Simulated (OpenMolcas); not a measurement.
# Pt⁶⁺ among point charges: CASSCF and CASPT2 levels and susceptibility

Aim: the splitting of the states of Pt⁶⁺ in the field of 6 point charges, its lowest levels with spin-orbit coupling and its magnetic susceptibility.

Program: OpenMolcas 26.06. Level of theory: state-averaged CASSCF and CASPT2, spin-orbit coupling by RASSI with atomic mean-field integrals. These are calculated values, not measurements, unless marked.

### 1 The atom as given

```
Species                           : Pt⁶⁺ (platinum, Z = 78, 72 electrons)
Basis                             : ANO-RCC-VTZP [8s7p5d3f1g], 84 functions
Scalar Hamiltonian                : DKH2, point nucleus
Inactive shells                   : 1s 2s 2p 3s 3p 3d 4s 4p 4d 4f 5s 5p
Active space                      : 4 electrons in 5 orbitals (5d)
Some configurations of this space : 5d4
Orbitals                          : optimised for each spin and parity, averaged over all roots
```

The outer shells:

5d4
```
5d [↑ ][↑ ][↑ ][↑ ][  ]
```

The ion sits among 6 point charges of -1 e arranged as a trigonal antiprism (D3d), 1.93 Å from the ion, with a polar angle of 59.7° against the regular 54.74°.

The work runs as a chain of OpenMolcas steps in one folder; each step below is one input file. Labels, J, g values, rates, χT and fits are worked out afterwards by a script from the matrices that RASSI stores. The input lists half of the charges; inversion (Group=XYZ) makes the rest.

### 2 GATEWAY and SEWARD: basis and integrals

File a.inp:

```
&GATEWAY
Coord
1

Pt 0.0 0.0 0.0
Basis=ANO-RCC-VTZP
Group=XYZ
NoMove
AngMom=0.0 0.0 0.0
AMFI
XField
3 Angstrom 0
0.000000 1.665704 0.974849 -1.000000
1.442542 -0.832852 0.974849 -1.000000
1.442542 0.832852 -0.974849 -1.000000
&SEWARD
```

Command:

```sh
$ OMP_NUM_THREADS=1 MOLCAS_MEM=1689 MOLCAS_PROJECT=a pymolcas a.inp > a.log
```

The program printed:

```text
Basis set label: PT.ANO-RCC...8S7P5D3F1G.

      Electronic valence basis set:
      ------------------
      Associated Effective Charge  78.000000 au
      Associated Actual Charge     78.000000 au
      Nuclear Model: Point charge

      Shell  nPrim  nBasis  Cartesian Spherical Contaminant
         s      24       8        X
         p      21       7        X
         d      15       5                 X
         f      11       3                 X
         g       4       1                 X
                  Relativistic Douglas-Kroll-Hess integrals:
                    - DKH order of Hamiltonian: 2
                    - DKH order of Properties : 0
                  Atomic mean-field integrals
```

### 3 CASSCF: quintets of even parity, 5 roots

File a.inp:

```
&RASSCF
FileOrb=start.orb
Symmetry=1
Spin=5
nActEl=4 0 0
Inactive=15 19
Ras2=5 0
CIRoot=5 5 1
SDav=5
CIMx=300
Iter=120 100
PrWF=0.3
OrbListing=Nothing
MaxOrb=0
>>> COPY $Project.JobIph JOB001
```

Command:

```sh
$ OMP_NUM_THREADS=1 MOLCAS_MEM=1689 MOLCAS_PROJECT=a pymolcas a.inp > a.log
```

start.orb holds the contracted functions of the basis, ordered by shell, or the orbitals of the step before.

The program printed, cut to the lines that bear on the results:

```text
[...]
      Number of active orbitals                  5
[...]
      Spin quantum number                      2.0
[...]
      Active orbitals                            5   0
[...]
      Number of CSFs                             5
      Number of root(s) required                 5
[...]
      Convergence after  8 iterations
[...]
      Natural orbitals and occupation numbers for root  1
      sym 1:   1.000000   1.000000   1.000000   1.000000   0.000000
      Natural orbitals and occupation numbers for root  2
      sym 1:   1.000000   1.000000   1.000000   0.000000   1.000000
      Natural orbitals and occupation numbers for root  3
      sym 1:   0.000000   1.000000   1.000000   1.000000   1.000000
::    RASSCF root number  1 Total energy: -18397.39947803
::    RASSCF root number  2 Total energy: -18397.39947802
::    RASSCF root number  3 Total energy: -18397.38112264
::    RASSCF root number  4 Total energy: -18397.38112264
::    RASSCF root number  5 Total energy: -18397.37357841
```

### 4 CASSCF: triplets of even parity, 45 roots

File a.inp:

```
&RASSCF
FileOrb=start.orb
Symmetry=1
Spin=3
nActEl=4 0 0
Inactive=15 19
Ras2=5 0
CIRoot=45 45 1
SDav=45
CIMx=300
Iter=120 100
PrWF=0.3
OrbListing=Nothing
MaxOrb=0
>>> COPY $Project.JobIph JOB002
```

The program printed, cut to the lines that bear on the results:

```text
[...]
      Number of active orbitals                  5
[...]
      Spin quantum number                      1.0
[...]
      Active orbitals                            5   0
[...]
      Number of CSFs                            45
      Number of root(s) required                45
[...]
      Convergence after  7 iterations
[...]
      Natural orbitals and occupation numbers for root  1
      sym 1:   1.000769   0.147917   1.702629   0.147917   1.000769
      Natural orbitals and occupation numbers for root  2
      sym 1:   1.008295   0.202654   1.676709   0.130896   0.981446
      Natural orbitals and occupation numbers for root  3
      sym 1:   1.676154   1.022205   0.966482   0.216578   0.118581
::    RASSCF root number  1 Total energy: -18397.31216800
::    RASSCF root number  2 Total energy: -18397.30969571
::    RASSCF root number  3 Total energy: -18397.30969571
[...]
::    RASSCF root number 27 Total energy: -18397.26039507
::    RASSCF root number 28 Total energy: -18397.25888601
::    RASSCF root number 29 Total energy: -18397.25782856
::    RASSCF root number 30 Total energy: -18397.25782856
```

### 5 Reference wave functions, singlets of even parity, 50 roots

File a.inp:

```
&RASSCF
FileOrb=start.orb
Symmetry=1
Spin=1
nActEl=4 0 0
Inactive=15 19
Ras2=5 0
CIRoot=50 50 1
SDav=50
CIMx=300
Iter=120 100
PrWF=0.3
OrbListing=Nothing
MaxOrb=0
>>> COPY $Project.JobIph JOB003
```

The program printed, cut to the lines that bear on the results:

```text
[...]
      Number of active orbitals                  5
[...]
      Spin quantum number                      0.0
[...]
      Active orbitals                            5   0
[...]
      Number of CSFs                            50
      Number of root(s) required                50
[...]
      Convergence after  7 iterations
[...]
      Natural orbitals and occupation numbers for root  1
      sym 1:   1.543759   0.166386   0.579709   0.166387   1.543759
      Natural orbitals and occupation numbers for root  2
      sym 1:   1.683925   0.166284   0.928270   0.159582   1.061939
      Natural orbitals and occupation numbers for root  3
      sym 1:   0.115182   1.147757   0.834617   0.229670   1.672774
::    RASSCF root number  1 Total energy: -18397.26315952
::    RASSCF root number  2 Total energy: -18397.26279715
::    RASSCF root number  3 Total energy: -18397.26279715
[...]
::    RASSCF root number 27 Total energy: -18397.19462745
::    RASSCF root number 28 Total energy: -18397.19412976
::    RASSCF root number 29 Total energy: -18397.18500218
::    RASSCF root number 30 Total energy: -18397.17992515
```

### 6 State interaction with spin-orbit coupling

File a.inp:

```
&RASSI
NrOfJobIphs=3 5 45 50
1 2 3 4 5
1 2 3 4 5 6 7 8 9 10 11 12 13 14 15 16 17 18 19 20 21 22 23 24 25 26 27
28 29 30 31 32 33 34 35 36 37 38 39 40 41 42 43 44 45
1 2 3 4 5 6 7 8 9 10 11 12 13 14 15 16 17 18 19 20 21 22 23 24 25 26 27
28 29 30 31 32 33 34 35 36 37 38 39 40 41 42 43 44 45 46 47 48 49 50
IphNames
JOB001
JOB002
JOB003
EJob
SpinOrbit
DIPRint=1.0
SOCoupling=1000.0
Subsets=2
Property=9
'ANGMOM' 1 'ANGMOM' 2 'ANGMOM' 3 'MLTPL  1' 1 'MLTPL  1' 2 'MLTPL  1' 3
'AMFI' 1 'AMFI' 2 'AMFI' 3
SOProperty=3
'ANGMOM' 1 'ANGMOM' 2 'ANGMOM' 3
```

The program printed, cut to the lines that bear on the results:

```text
SPIN-FREE ENERGIES:
  (Shifted by EMIN (a.u.) =     -18397.3994780255)
 SF State       Relative EMIN(au)   Rel lowest level(eV)    D:o, cm**(-1)      L_eff
     1             0.0000000000        0.0000000000              0.0000         2.0
     2             0.0000000013        0.0000000364              0.0003         2.0
     3             0.0183553834        0.4994754272           4028.5410         2.0
     4             0.0183553844        0.4994754540           4028.5412         2.0
     5             0.0258996125        0.7047643590           5684.3079         2.0
     6             0.0873100279        2.3758268924          19162.3362         4.5
     7             0.0897823106        2.4431011318          19704.9395         4.5
     8             0.0897823106        2.4431011318          19704.9395         4.5
     9             0.0986583113        2.6846294148          21652.9965         4.9
    10             0.0986583119        2.6846294326          21652.9966         4.9
[...]
Eigenvalues of complex Hamiltonian:
   -----------------------------------
  (Shifted by EMIN (a.u.) =     -18397.3994780255)
 SO State       Relative EMIN(au)   Rel lowest level(eV)    D:o, cm**(-1)     J-value
     1            -0.0860123442        0.0000000000              0.0000         0.2
     2            -0.0586894600        0.7434935533           5996.6799         1.1
     3            -0.0523734885        0.9153598934           7382.8754         0.8
     4            -0.0523734885        0.9153598951           7382.8755         0.8
     5            -0.0311973403        1.4915922433          12030.5028         1.7
     6            -0.0311973401        1.4915922464          12030.5028         1.7
     7            -0.0286995533        1.5595604882          12578.7036         2.0
     8            -0.0261386008        1.6292475562          13140.7677         1.6
     9            -0.0261386003        1.6292475700          13140.7679         1.6
    10            -0.0152930500        1.9243700287          15521.0910         2.2
    11            -0.0082254199        2.1166900398          17072.2565         1.7
[...]
```

These steps: 30 s of run time, 1 thread of Arm Neoverse V1, shared host.

States without spin-orbit coupling:

| state | degeneracy | E (cm-1) | free-ion L (%) |
| --- | --- | --- | --- |
| 5E | 2 | 0 | D (100) |
| 5E | 2 | 4029 | D (100) |
| 5A1 | 1 | 5684 | D (100) |
| 3A2 | 1 | 19162 | H (69) |
| 3E | 2 | 19705 | H (72) |
| 3E | 2 | 21653 | H (94) |
| 3A1 | 1 | 22415 | H (64) |
| 3E | 2 | 22557 | H (51) |
| 3E | 2 | 23362 | H (68) |
| 3A2 | 1 | 23564 | P (54) |
| 3A2 | 1 | 24369 | H (50) |
| 3A2 | 1 | 25476 | F (67) |
| 3A1 | 1 | 26052 | G (63) |
| 3E | 2 | 26158 | H (53) |
| 3E | 2 | 26598 | F (52) |
| 3A1 | 1 | 27405 | G (34) |
| 3E | 2 | 28001 | G (73) |
| 3A2 | 1 | 28501 | G (54) |
| 3E | 2 | 28971 | G (58) |
| 1A1 | 1 | 29918 | I (78) |
| 3E | 2 | 29992 | F (31) |
| 1E | 2 | 29998 | I (79) |
| 1E | 2 | 30274 | I (72) |
| 3A1 | 1 | 30525 | G (81) |

With spin-orbit coupling:

```csv
E (cm-1),Degeneracy,Label,2S+1,g
0.0,1,A1,5,
5997,1,A2,5,
7383,2,E,5,0.00 0.00 2.25
12031,2,E,5,0.00 0.00 0.33
12579,1,A1,5,
13141,2,E,5,0.00 0.00 0.36
15521,1,A2,5,
17072,1,A1,5,
17353,2,E,5,0.00 0.00 2.14
17937,2,E,5,0.00 0.00 4.52
18419,1,A2,5,
19385,2,E,5,0.00 0.00 9.32
19911,1,A1,5,
20022,1,A2,5,
20817,1,A1,5,
20829,2,E,5,0.00 0.00 0.53
21068,2,E,5,0.00 0.00 2.54
26627,1,A1,3,
28828,2,E,3,0.00 0.00 2.89
29050,1,A1,3,
29101,2,E,3,0.00 0.00 1.99
30121,1,A2,3,
30275,2,E,3,0.00 0.00 4.85
31995,1,A1,3,
```

The table of states holds 24 of 67 computed; the rest, higher up, is left out. Principal g values are given for doublets only; a zero marks a field direction without first-order Zeeman splitting.

Powder χT (cm³ K/mol): 0.00 at 2 K, 0.00 at 5 K, 0.00 at 10 K, 0.00 at 20 K, 0.01 at 50 K, 0.01 at 100 K, 0.02 at 150 K, 0.02 at 200 K, 0.03 at 250 K, 0.04 at 300 K.

[end of part 1 of 2]
